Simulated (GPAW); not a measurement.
Runs of GPAW 26.7.0 on BeCr3. It takes space group Pm-3m (No. 221, cubic). Conventional cell: a = 3.511 Å, b = 3.511 Å, c = 3.511 Å, α = 90.00°, β = 90.00°, γ = 90.00°. Cr (site symmetry 4/mmm) has 8 Cr at 2.48 Å and 4 Be at 2.48 Å as nearest neighbours. Around Be (site symmetry m-3m) lie 12 Cr at 2.48 Å. The cell comes from a database or a generator and needn't be the stable form of this composition.

```csv
U,gap on the mesh (eV),pressure (GPa),moment (μB),relaxed volume (Å³/atom)
Cr d U = 5 eV,none,0.0,13.99,17.62
Cr d U = 8 eV,none,0.0,14.65,18.71
Cr d U = 3 eV,none,-0.1,(b),16.93
Cr d U = 6 eV,none,0.0,(a),(c)
```

Alike in all rows: task relaxation of cell and atoms; level PBEsol+U; potentials or basis PAW data sets generated in the run's folder for this functional, pw; spin collinear, ferromagnetic start; cell relaxed; k mesh 6 × 6 × 6; cutoff (eV) 800; smearing fermi-dirac 0.05 eV.

Q: Fill in the values left out.

A: (a) 14.21; (b) 13.53; (c) 17.98.

Caveats: each step starts from the last one's moments, so a moment once lost doesn't come back; the real-space grid changes only in steps as the cell moves; the electronic state changed during the relaxation; the volume moved by over 15 % at a fixed basis, so the end points are rough; the U is typed as a test and isn't derived for this compound.

A gap of «none» marks a metal or a gap under the smearing width.

Run times: 4 timed runs behind this (PBEsol+U cell relaxation; inputs of 4 atoms) took 5 to 9.7 min of wall time each, on one thread of Arm Neoverse V2. The hosts were shared, so the times are rough.
